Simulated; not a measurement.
# GaH2 (doublet): PBE0, B3LYP, BHLYP over a scan of the distance Ga1–H2, aug-cc-pVDZ, part 2 of 3

Gaussian basis; aug-cc-pVDZ, all electrons in the functionals. The steps go on from the part before.

### Step 14. B3LYP, 1.457 Å

in.yaml reads:

```yaml
crystal:
  periodic: [false, false, false]
  atoms:
    - {symbol: Ga, position_ang: [0.000000, -0.021278, -0.001663]}
    - {symbol: H, position_ang: [0.000000, 0.702095, -1.266408]}
    - {symbol: H, position_ang: [0.000000, 0.769796, 1.381449]}
basis:
  gaussian: {orbitals: aug-cc-pVDZ}
magnetization: {spin_polarized: true, initial_magnetization: 1}
hamiltonian: {xc: {name: B3LYP}}
```

The run is started by

```
$ dft run in.yaml --threads 1 --pin off --events-out ev --progress --plain --max-ram 2393MiB
```

Output (excerpt; [...] marks lines left out):

```text
Functional definition: B3LYP
  name "B3LYP"
  cite "Stephens, Devlin, Chabalowski & Frisch, J. Phys. Chem. 98, 11623 (1994) doi:10.1021/j100096a001"
  cite "Becke, Phys. Rev. A 38, 3098 (1988) doi:10.1103/PhysRevA.38.3098"
  cite "Lee, Yang & Parr, Phys. Rev. B 37, 785 (1988) doi:10.1103/PhysRevB.37.785"
  cite "Vosko, Wilk & Nusair, Can. J. Phys. 58, 1200 (1980) doi:10.1139/p80-159"
[...]
576 factors; integrals over basis functions are off by at most 4.9e-4 eV
[...]
mean field -52409.22722742 eV, -1926.0035763575 hartree, gradient 4.0e-5 eV, S^2 0.751643; 0 other end points of the search recorded, 0 dependent functions left out
reference -52409.22745482 eV, -1926.0035847145 hartree; 17, 16 occupied and 37, 38 virtual orbitals, 576 factors
Total energy: -52409.22745482 eV, -1926.0035847145 hartree
```

Wall time 1.1 s (1 thread of AMD EPYC 9R45, shared host).

From the report: ⟨S²⟩ of the determinant 0.752 (pure doublet: 0.75).

### Step 15. B3LYP, 1.593 Å

in.yaml reads:

```yaml
crystal:
  periodic: [false, false, false]
  atoms:
    - {symbol: Ga, position_ang: [0.000000, -0.022229, 0.000000]}
    - {symbol: H, position_ang: [0.000000, 0.768845, -1.383112]}
    - {symbol: H, position_ang: [0.000000, 0.768845, 1.383112]}
basis:
  gaussian: {orbitals: aug-cc-pVDZ}
magnetization: {spin_polarized: true, initial_magnetization: 1}
hamiltonian: {xc: {name: B3LYP}}
```

The command is unchanged.

Output (excerpt; [...] marks lines left out):

```text
Functional definition: B3LYP
  name "B3LYP"
  cite "Stephens, Devlin, Chabalowski & Frisch, J. Phys. Chem. 98, 11623 (1994) doi:10.1021/j100096a001"
  cite "Becke, Phys. Rev. A 38, 3098 (1988) doi:10.1103/PhysRevA.38.3098"
  cite "Lee, Yang & Parr, Phys. Rev. B 37, 785 (1988) doi:10.1103/PhysRevB.37.785"
  cite "Vosko, Wilk & Nusair, Can. J. Phys. 58, 1200 (1980) doi:10.1139/p80-159"
[...]
576 factors; integrals over basis functions are off by at most 4.2e-4 eV
[...]
mean field -52409.38230480 eV, -1926.0092753461 hartree, gradient 3.0e-6 eV, S^2 0.752107; 0 other end points of the search recorded, 0 dependent functions left out
reference -52409.38253165 eV, -1926.0092836826 hartree; 17, 16 occupied and 37, 38 virtual orbitals, 576 factors
Total energy: -52409.38253165 eV, -1926.0092836826 hartree
```

It took 1.1 s on 1 thread of AMD EPYC 9R45, shared host.

From the report: ⟨S²⟩ of the determinant 0.752 (pure doublet: 0.75).

### Step 16. B3LYP, 1.769 Å

in.yaml reads:

```yaml
crystal:
  periodic: [false, false, false]
  atoms:
    - {symbol: Ga, position_ang: [0.000000, -0.023455, 0.002142]}
    - {symbol: H, position_ang: [0.000000, 0.854821, -1.533433]}
    - {symbol: H, position_ang: [0.000000, 0.767619, 1.385254]}
basis:
  gaussian: {orbitals: aug-cc-pVDZ}
magnetization: {spin_polarized: true, initial_magnetization: 1}
hamiltonian: {xc: {name: B3LYP}}
```

Same command.

Output (excerpt; [...] marks lines left out):

```text
Functional definition: B3LYP
  name "B3LYP"
  cite "Stephens, Devlin, Chabalowski & Frisch, J. Phys. Chem. 98, 11623 (1994) doi:10.1021/j100096a001"
  cite "Becke, Phys. Rev. A 38, 3098 (1988) doi:10.1103/PhysRevA.38.3098"
  cite "Lee, Yang & Parr, Phys. Rev. B 37, 785 (1988) doi:10.1103/PhysRevB.37.785"
  cite "Vosko, Wilk & Nusair, Can. J. Phys. 58, 1200 (1980) doi:10.1139/p80-159"
[...]
576 factors; integrals over basis functions are off by at most 4.8e-4 eV
[...]
mean field -52409.25899867 eV, -1926.0047439296 hartree, gradient 5.6e-5 eV, S^2 0.753335; 0 other end points of the search recorded, 0 dependent functions left out
reference -52409.25922711 eV, -1926.0047523246 hartree; 17, 16 occupied and 37, 38 virtual orbitals, 576 factors
Total energy: -52409.25922711 eV, -1926.0047523246 hartree
```

Run time: 1.1 s. Hardware: 1 thread of AMD EPYC 9R45, shared host.

From the report: ⟨S²⟩ of the determinant 0.753 (pure doublet: 0.75).

From 1.593 Å: +11.9 kJ/mol.

### Step 17. B3LYP, 1.904 Å

in.yaml reads:

```yaml
crystal:
  periodic: [false, false, false]
  atoms:
    - {symbol: Ga, position_ang: [0.000000, -0.024396, 0.003789]}
    - {symbol: H, position_ang: [0.000000, 0.920905, -1.648973]}
    - {symbol: H, position_ang: [0.000000, 0.766678, 1.386901]}
basis:
  gaussian: {orbitals: aug-cc-pVDZ}
magnetization: {spin_polarized: true, initial_magnetization: 1}
hamiltonian: {xc: {name: B3LYP}}
```

Same command.

Output (excerpt; [...] marks lines left out):

```text
Functional definition: B3LYP
  name "B3LYP"
  cite "Stephens, Devlin, Chabalowski & Frisch, J. Phys. Chem. 98, 11623 (1994) doi:10.1021/j100096a001"
  cite "Becke, Phys. Rev. A 38, 3098 (1988) doi:10.1103/PhysRevA.38.3098"
  cite "Lee, Yang & Parr, Phys. Rev. B 37, 785 (1988) doi:10.1103/PhysRevB.37.785"
  cite "Vosko, Wilk & Nusair, Can. J. Phys. 58, 1200 (1980) doi:10.1139/p80-159"
[...]
576 factors; integrals over basis functions are off by at most 4.8e-4 eV
[...]
mean field -52409.04348948 eV, -1925.9968241127 hartree, gradient 3.5e-5 eV, S^2 0.755408; 0 other end points of the search recorded, 0 dependent functions left out
reference -52409.04371870 eV, -1925.9968325366 hartree; 17, 16 occupied and 37, 38 virtual orbitals, 576 factors
Total energy: -52409.04371870 eV, -1925.9968325366 hartree
```

Wall time 1.2 s (1 thread of AMD EPYC 9R45, shared host).

From the report: ⟨S²⟩ of the determinant 0.755 (pure doublet: 0.75).

From 1.593 Å: +32.7 kJ/mol.

### Step 18. B3LYP, 2.204 Å

in.yaml reads:

```yaml
crystal:
  periodic: [false, false, false]
  atoms:
    - {symbol: Ga, position_ang: [0.000000, -0.026489, 0.007447]}
    - {symbol: H, position_ang: [0.000000, 1.067756, -1.905729]}
    - {symbol: H, position_ang: [0.000000, 0.764585, 1.390559]}
basis:
  gaussian: {orbitals: aug-cc-pVDZ}
magnetization: {spin_polarized: true, initial_magnetization: 1}
hamiltonian: {xc: {name: B3LYP}}
```

Same command.

Output (excerpt; [...] marks lines left out):

```text
Functional definition: B3LYP
  name "B3LYP"
  cite "Stephens, Devlin, Chabalowski & Frisch, J. Phys. Chem. 98, 11623 (1994) doi:10.1021/j100096a001"
  cite "Becke, Phys. Rev. A 38, 3098 (1988) doi:10.1103/PhysRevA.38.3098"
  cite "Lee, Yang & Parr, Phys. Rev. B 37, 785 (1988) doi:10.1103/PhysRevB.37.785"
  cite "Vosko, Wilk & Nusair, Can. J. Phys. 58, 1200 (1980) doi:10.1139/p80-159"
[...]
576 factors; integrals over basis functions are off by at most 5.0e-4 eV
[...]
mean field -52408.47535795 eV, -1925.9759456643 hartree, gradient 4.9e-5 eV, S^2 0.769208; 0 other end points of the search recorded, 0 dependent functions left out
reference -52408.47558849 eV, -1925.9759541363 hartree; 17, 16 occupied and 37, 38 virtual orbitals, 576 factors
Total energy: -52408.47558849 eV, -1925.9759541363 hartree
```

Wall time 1.2 s (1 thread of AMD EPYC 9R45, shared host).

From the report: ⟨S²⟩ of the determinant 0.769 (pure doublet: 0.75).

From 1.593 Å: +87.5 kJ/mol.

### Step 19. B3LYP, 2.605 Å

in.yaml reads:

```yaml
crystal:
  periodic: [false, false, false]
  atoms:
    - {symbol: Ga, position_ang: [0.000000, -0.029286, 0.012338]}
    - {symbol: H, position_ang: [0.000000, 1.264048, -2.248925]}
    - {symbol: H, position_ang: [0.000000, 0.761788, 1.395450]}
basis:
  gaussian: {orbitals: aug-cc-pVDZ}
magnetization: {spin_polarized: true, initial_magnetization: 1}
hamiltonian: {xc: {name: B3LYP}}
```

The command is unchanged.

Output (excerpt; [...] marks lines left out):

```text
Functional definition: B3LYP
  name "B3LYP"
  cite "Stephens, Devlin, Chabalowski & Frisch, J. Phys. Chem. 98, 11623 (1994) doi:10.1021/j100096a001"
  cite "Becke, Phys. Rev. A 38, 3098 (1988) doi:10.1103/PhysRevA.38.3098"
  cite "Lee, Yang & Parr, Phys. Rev. B 37, 785 (1988) doi:10.1103/PhysRevB.37.785"
  cite "Vosko, Wilk & Nusair, Can. J. Phys. 58, 1200 (1980) doi:10.1139/p80-159"
[...]
576 factors; integrals over basis functions are off by at most 5.2e-4 eV
[...]
mean field -52407.91005999 eV, -1925.9551713473 hartree, gradient 4.3e-5 eV, S^2 0.793364; 0 other end points of the search recorded, 0 dependent functions left out
reference -52407.91030001 eV, -1925.9551801677 hartree; 17, 16 occupied and 37, 38 virtual orbitals, 576 factors
Total energy: -52407.91030001 eV, -1925.9551801677 hartree
```

Run time: 1.2 s. Hardware: 1 thread of AMD EPYC 9R45, shared host.

From the report: ⟨S²⟩ of the determinant 0.793 (pure doublet: 0.75).

From 1.593 Å: +142.0 kJ/mol.

### Step 20. B3LYP, 3.014 Å

in.yaml reads:

```yaml
crystal:
  periodic: [false, false, false]
  atoms:
    - {symbol: Ga, position_ang: [0.000000, -0.032139, 0.017326]}
    - {symbol: H, position_ang: [0.000000, 1.464256, -2.598968]}
    - {symbol: H, position_ang: [0.000000, 0.758935, 1.400438]}
basis:
  gaussian: {orbitals: aug-cc-pVDZ}
magnetization: {spin_polarized: true, initial_magnetization: 1}
hamiltonian: {xc: {name: B3LYP}}
```

Launched as before.

Output (excerpt; [...] marks lines left out):

```text
Functional definition: B3LYP
  name "B3LYP"
  cite "Stephens, Devlin, Chabalowski & Frisch, J. Phys. Chem. 98, 11623 (1994) doi:10.1021/j100096a001"
  cite "Becke, Phys. Rev. A 38, 3098 (1988) doi:10.1103/PhysRevA.38.3098"
  cite "Lee, Yang & Parr, Phys. Rev. B 37, 785 (1988) doi:10.1103/PhysRevB.37.785"
  cite "Vosko, Wilk & Nusair, Can. J. Phys. 58, 1200 (1980) doi:10.1139/p80-159"
[...]
576 factors; integrals over basis functions are off by at most 5.3e-4 eV
[...]
mean field -52407.64954026 eV, -1925.9455974238 hartree, gradient 7.7e-5 eV, S^2 0.777797; 0 other end points of the search recorded, 0 dependent functions left out
reference -52407.64979363 eV, -1925.9456067349 hartree; 17, 16 occupied and 37, 38 virtual orbitals, 576 factors
Total energy: -52407.64979363 eV, -1925.9456067349 hartree
```

Wall time 1.1 s (1 thread of AMD EPYC 9R45, shared host).

From the report: ⟨S²⟩ of the determinant 0.778 (pure doublet: 0.75).

From 1.593 Å: +167.2 kJ/mol.

### Step 21. B3LYP, 3.504 Å

in.yaml reads:

```yaml
crystal:
  periodic: [false, false, false]
  atoms:
    - {symbol: Ga, position_ang: [0.000000, -0.035557, 0.023302]}
    - {symbol: H, position_ang: [0.000000, 1.704114, -3.018335]}
    - {symbol: H, position_ang: [0.000000, 0.755517, 1.406414]}
basis:
  gaussian: {orbitals: aug-cc-pVDZ}
magnetization: {spin_polarized: true, initial_magnetization: 1}
hamiltonian: {xc: {name: B3LYP}}
```

Launched as before.

Output (excerpt; [...] marks lines left out):

```text
Functional definition: B3LYP
  name "B3LYP"
  cite "Stephens, Devlin, Chabalowski & Frisch, J. Phys. Chem. 98, 11623 (1994) doi:10.1021/j100096a001"
  cite "Becke, Phys. Rev. A 38, 3098 (1988) doi:10.1103/PhysRevA.38.3098"
  cite "Lee, Yang & Parr, Phys. Rev. B 37, 785 (1988) doi:10.1103/PhysRevB.37.785"
  cite "Vosko, Wilk & Nusair, Can. J. Phys. 58, 1200 (1980) doi:10.1139/p80-159"
[...]
576 factors; integrals over basis functions are off by at most 5.3e-4 eV
[...]
mean field -52407.54975280 eV, -1925.9419303024 hartree, gradient 4.4e-5 eV, S^2 0.756670; 2 other end points of the search recorded, 0 dependent functions left out
reference -52407.55002532 eV, -1925.9419403174 hartree; 17, 16 occupied and 37, 38 virtual orbitals, 576 factors
Total energy: -52407.55002532 eV, -1925.9419403174 hartree
```

Wall time 1.4 s (1 thread of AMD EPYC 9R45, shared host).

From the report: ⟨S²⟩ of the determinant 0.757 (pure doublet: 0.75).

From 1.593 Å: +176.8 kJ/mol.

### Step 22. B3LYP, 4.378 Å

in.yaml reads:

```yaml
crystal:
  periodic: [false, false, false]
  atoms:
    - {symbol: Ga, position_ang: [0.000000, -0.041654, 0.033962]}
    - {symbol: H, position_ang: [0.000000, 2.131942, -3.766349]}
    - {symbol: H, position_ang: [0.000000, 0.749420, 1.417074]}
basis:
  gaussian: {orbitals: aug-cc-pVDZ}
magnetization: {spin_polarized: true, initial_magnetization: 1}
hamiltonian: {xc: {name: B3LYP}}
```

Same command.

Output (excerpt; [...] marks lines left out):

```text
Functional definition: B3LYP
  name "B3LYP"
  cite "Stephens, Devlin, Chabalowski & Frisch, J. Phys. Chem. 98, 11623 (1994) doi:10.1021/j100096a001"
  cite "Becke, Phys. Rev. A 38, 3098 (1988) doi:10.1103/PhysRevA.38.3098"
  cite "Lee, Yang & Parr, Phys. Rev. B 37, 785 (1988) doi:10.1103/PhysRevB.37.785"
  cite "Vosko, Wilk & Nusair, Can. J. Phys. 58, 1200 (1980) doi:10.1139/p80-159"
[...]
576 factors; integrals over basis functions are off by at most 5.3e-4 eV
[...]
mean field -52407.51975255 eV, -1925.9408278135 hartree, gradient 1.1e-5 eV, S^2 0.750328; 2 other end points of the search recorded, 0 dependent functions left out
reference -52407.52004818 eV, -1925.9408386777 hartree; 17, 16 occupied and 37, 38 virtual orbitals, 576 factors
Total energy: -52407.52004818 eV, -1925.9408386777 hartree
```

It took 1.3 s on 1 thread of AMD EPYC 9R45, shared host.

From the report: ⟨S²⟩ of the determinant 0.750 (pure doublet: 0.75).

From 1.593 Å: +179.7 kJ/mol.

### Step 23. B3LYP, 5.308 Å

in.yaml reads:

```yaml
crystal:
  periodic: [false, false, false]
  atoms:
    - {symbol: Ga, position_ang: [0.000000, -0.048141, 0.045304]}
    - {symbol: H, position_ang: [0.000000, 2.587183, -4.562290]}
    - {symbol: H, position_ang: [0.000000, 0.742933, 1.428416]}
basis:
  gaussian: {orbitals: aug-cc-pVDZ}
magnetization: {spin_polarized: true, initial_magnetization: 1}
hamiltonian: {xc: {name: B3LYP}}
```

Launched as before.

Output (excerpt; [...] marks lines left out):

```text
Functional definition: B3LYP
  name "B3LYP"
  cite "Stephens, Devlin, Chabalowski & Frisch, J. Phys. Chem. 98, 11623 (1994) doi:10.1021/j100096a001"
  cite "Becke, Phys. Rev. A 38, 3098 (1988) doi:10.1103/PhysRevA.38.3098"
  cite "Lee, Yang & Parr, Phys. Rev. B 37, 785 (1988) doi:10.1103/PhysRevB.37.785"
  cite "Vosko, Wilk & Nusair, Can. J. Phys. 58, 1200 (1980) doi:10.1139/p80-159"
[...]
576 factors; integrals over basis functions are off by at most 5.3e-4 eV
[...]
mean field -52407.51707648 eV, -1925.9407294695 hartree, gradient 8.7e-5 eV, S^2 0.750023; 2 other end points of the search recorded, 0 dependent functions left out
reference -52407.51740125 eV, -1925.9407414049 hartree; 17, 16 occupied and 37, 38 virtual orbitals, 576 factors
Total energy: -52407.51740125 eV, -1925.9407414049 hartree
```

Wall time 1.2 s (1 thread of AMD EPYC 9R45, shared host).

From the report: ⟨S²⟩ of the determinant 0.750 (pure doublet: 0.75).

From 1.593 Å: +180.0 kJ/mol.

### Step 24. BHLYP, 1.303 Å

in.yaml reads:

```yaml
crystal:
  periodic: [false, false, false]
  atoms:
    - {symbol: Ga, position_ang: [0.000000, -0.020204, -0.003541]}
    - {symbol: H, position_ang: [0.000000, 0.626712, -1.134607]}
    - {symbol: H, position_ang: [0.000000, 0.770870, 1.379571]}
basis:
  gaussian: {orbitals: aug-cc-pVDZ}
magnetization: {spin_polarized: true, initial_magnetization: 1}
hamiltonian: {xc: {name: BHLYP}}
```

Same command.

Output (excerpt; [...] marks lines left out):

```text
Functional definition: BHLYP
  name "BHLYP"
  cite "Becke, J. Chem. Phys. 98, 1372 (1993) doi:10.1063/1.464304"
  cite "Becke, Phys. Rev. A 38, 3098 (1988) doi:10.1103/PhysRevA.38.3098"
  cite "Lee, Yang & Parr, Phys. Rev. B 37, 785 (1988) doi:10.1103/PhysRevB.37.785"
[...]
576 factors; integrals over basis functions are off by at most 4.5e-4 eV
[...]
mean field -52406.37158400 eV, -1925.8986333974 hartree, gradient 7.8e-5 eV, S^2 0.752193; 0 other end points of the search recorded, 0 dependent functions left out
reference -52406.37173080 eV, -1925.8986387923 hartree; 17, 16 occupied and 37, 38 virtual orbitals, 576 factors
Total energy: -52406.37173080 eV, -1925.8986387923 hartree
```

Wall time 0.94 s (1 thread of AMD EPYC 9R45, shared host).

From the report: ⟨S²⟩ of the determinant 0.752 (pure doublet: 0.75).

### Step 25. BHLYP, 1.457 Å

in.yaml reads:

```yaml
crystal:
  periodic: [false, false, false]
  atoms:
    - {symbol: Ga, position_ang: [0.000000, -0.021278, -0.001663]}
    - {symbol: H, position_ang: [0.000000, 0.702095, -1.266408]}
    - {symbol: H, position_ang: [0.000000, 0.769796, 1.381449]}
basis:
  gaussian: {orbitals: aug-cc-pVDZ}
magnetization: {spin_polarized: true, initial_magnetization: 1}
hamiltonian: {xc: {name: BHLYP}}
```

Launched as before.

Output (excerpt; [...] marks lines left out):

```text
Functional definition: BHLYP
  name "BHLYP"
  cite "Becke, J. Chem. Phys. 98, 1372 (1993) doi:10.1063/1.464304"
  cite "Becke, Phys. Rev. A 38, 3098 (1988) doi:10.1103/PhysRevA.38.3098"
  cite "Lee, Yang & Parr, Phys. Rev. B 37, 785 (1988) doi:10.1103/PhysRevB.37.785"
[...]
576 factors; integrals over basis functions are off by at most 4.9e-4 eV
[...]
mean field -52407.04650087 eV, -1925.9234361350 hartree, gradient 1.2e-5 eV, S^2 0.752797; 0 other end points of the search recorded, 0 dependent functions left out
reference -52407.04664492 eV, -1925.9234414288 hartree; 17, 16 occupied and 37, 38 virtual orbitals, 576 factors
Total energy: -52407.04664492 eV, -1925.9234414288 hartree
```

It took 0.99 s on 1 thread of AMD EPYC 9R45, shared host.

From the report: ⟨S²⟩ of the determinant 0.753 (pure doublet: 0.75).

### Step 26. BHLYP, 1.593 Å

in.yaml reads:

```yaml
crystal:
  periodic: [false, false, false]
  atoms:
    - {symbol: Ga, position_ang: [0.000000, -0.022229, 0.000000]}
    - {symbol: H, position_ang: [0.000000, 0.768845, -1.383112]}
    - {symbol: H, position_ang: [0.000000, 0.768845, 1.383112]}
basis:
  gaussian: {orbitals: aug-cc-pVDZ}
magnetization: {spin_polarized: true, initial_magnetization: 1}
hamiltonian: {xc: {name: BHLYP}}
```

Same command.

Output (excerpt; [...] marks lines left out):

```text
Functional definition: BHLYP
  name "BHLYP"
  cite "Becke, J. Chem. Phys. 98, 1372 (1993) doi:10.1063/1.464304"
  cite "Becke, Phys. Rev. A 38, 3098 (1988) doi:10.1103/PhysRevA.38.3098"
  cite "Lee, Yang & Parr, Phys. Rev. B 37, 785 (1988) doi:10.1103/PhysRevB.37.785"
[...]
576 factors; integrals over basis functions are off by at most 4.2e-4 eV
[...]
mean field -52407.18069663 eV, -1925.9283677381 hartree, gradient 4.2e-5 eV, S^2 0.753700; 0 other end points of the search recorded, 0 dependent functions left out
reference -52407.18083993 eV, -1925.9283730043 hartree; 17, 16 occupied and 37, 38 virtual orbitals, 576 factors
Total energy: -52407.18083993 eV, -1925.9283730043 hartree
```

It took 0.93 s on 1 thread of AMD EPYC 9R45, shared host.

From the report: ⟨S²⟩ of the determinant 0.754 (pure doublet: 0.75).

### Step 27. BHLYP, 1.769 Å

in.yaml reads:

```yaml
crystal:
  periodic: [false, false, false]
  atoms:
    - {symbol: Ga, position_ang: [0.000000, -0.023455, 0.002142]}
    - {symbol: H, position_ang: [0.000000, 0.854821, -1.533433]}
    - {symbol: H, position_ang: [0.000000, 0.767619, 1.385254]}
basis:
  gaussian: {orbitals: aug-cc-pVDZ}
magnetization: {spin_polarized: true, initial_magnetization: 1}
hamiltonian: {xc: {name: BHLYP}}
```

Same command.

Output (excerpt; [...] marks lines left out):

```text
Functional definition: BHLYP
  name "BHLYP"
  cite "Becke, J. Chem. Phys. 98, 1372 (1993) doi:10.1063/1.464304"
  cite "Becke, Phys. Rev. A 38, 3098 (1988) doi:10.1103/PhysRevA.38.3098"
  cite "Lee, Yang & Parr, Phys. Rev. B 37, 785 (1988) doi:10.1103/PhysRevB.37.785"
[...]
576 factors; integrals over basis functions are off by at most 4.8e-4 eV
[...]
mean field -52407.02172662 eV, -1925.9225256980 hartree, gradient 4.2e-5 eV, S^2 0.756138; 0 other end points of the search recorded, 0 dependent functions left out
reference -52407.02187323 eV, -1925.9225310860 hartree; 17, 16 occupied and 37, 38 virtual orbitals, 576 factors
Total energy: -52407.02187323 eV, -1925.9225310860 hartree
```

It took 1 s on 1 thread of AMD EPYC 9R45, shared host.

From the report: ⟨S²⟩ of the determinant 0.756 (pure doublet: 0.75).

From 1.593 Å: +15.3 kJ/mol.

### Step 28. BHLYP, 1.904 Å

in.yaml reads:

```yaml
crystal:
  periodic: [false, false, false]
  atoms:
    - {symbol: Ga, position_ang: [0.000000, -0.024396, 0.003789]}
    - {symbol: H, position_ang: [0.000000, 0.920905, -1.648973]}
    - {symbol: H, position_ang: [0.000000, 0.766678, 1.386901]}
basis:
  gaussian: {orbitals: aug-cc-pVDZ}
magnetization: {spin_polarized: true, initial_magnetization: 1}
hamiltonian: {xc: {name: BHLYP}}
```

Launched as before.

Output (excerpt; [...] marks lines left out):

```text
Functional definition: BHLYP
  name "BHLYP"
  cite "Becke, J. Chem. Phys. 98, 1372 (1993) doi:10.1063/1.464304"
  cite "Becke, Phys. Rev. A 38, 3098 (1988) doi:10.1103/PhysRevA.38.3098"
  cite "Lee, Yang & Parr, Phys. Rev. B 37, 785 (1988) doi:10.1103/PhysRevB.37.785"
[...]
576 factors; integrals over basis functions are off by at most 4.8e-4 eV
[...]
mean field -52406.77547782 eV, -1925.9134762216 hartree, gradient 2.1e-5 eV, S^2 0.760492; 0 other end points of the search recorded, 0 dependent functions left out
reference -52406.77562517 eV, -1925.9134816365 hartree; 17, 16 occupied and 37, 38 virtual orbitals, 576 factors
Total energy: -52406.77562517 eV, -1925.9134816365 hartree
```

Run time: 1.1 s. Hardware: 1 thread of AMD EPYC 9R45, shared host.

From the report: ⟨S²⟩ of the determinant 0.760 (pure doublet: 0.75).

From 1.593 Å: +39.1 kJ/mol.

### Step 29. BHLYP, 2.204 Å

in.yaml reads:

```yaml
crystal:
  periodic: [false, false, false]
  atoms:
    - {symbol: Ga, position_ang: [0.000000, -0.026489, 0.007447]}
    - {symbol: H, position_ang: [0.000000, 1.067756, -1.905729]}
    - {symbol: H, position_ang: [0.000000, 0.764585, 1.390559]}
basis:
  gaussian: {orbitals: aug-cc-pVDZ}
magnetization: {spin_polarized: true, initial_magnetization: 1}
hamiltonian: {xc: {name: BHLYP}}
```

Launched as before.

Output (excerpt; [...] marks lines left out):

```text
Functional definition: BHLYP
  name "BHLYP"
  cite "Becke, J. Chem. Phys. 98, 1372 (1993) doi:10.1063/1.464304"
  cite "Becke, Phys. Rev. A 38, 3098 (1988) doi:10.1103/PhysRevA.38.3098"
  cite "Lee, Yang & Parr, Phys. Rev. B 37, 785 (1988) doi:10.1103/PhysRevB.37.785"
[...]
576 factors; integrals over basis functions are off by at most 5.0e-4 eV
[...]
mean field -52406.14941784 eV, -1925.8904689416 hartree, gradient 5.7e-5 eV, S^2 0.791402; 0 other end points of the search recorded, 0 dependent functions left out
reference -52406.14956875 eV, -1925.8904744877 hartree; 17, 16 occupied and 37, 38 virtual orbitals, 576 factors
Total energy: -52406.14956875 eV, -1925.8904744877 hartree
```

Wall time 1.1 s (1 thread of AMD EPYC 9R45, shared host).

From the report: ⟨S²⟩ of the determinant 0.791 (pure doublet: 0.75).

From 1.593 Å: +99.5 kJ/mol.

[end of part 2 of 3]
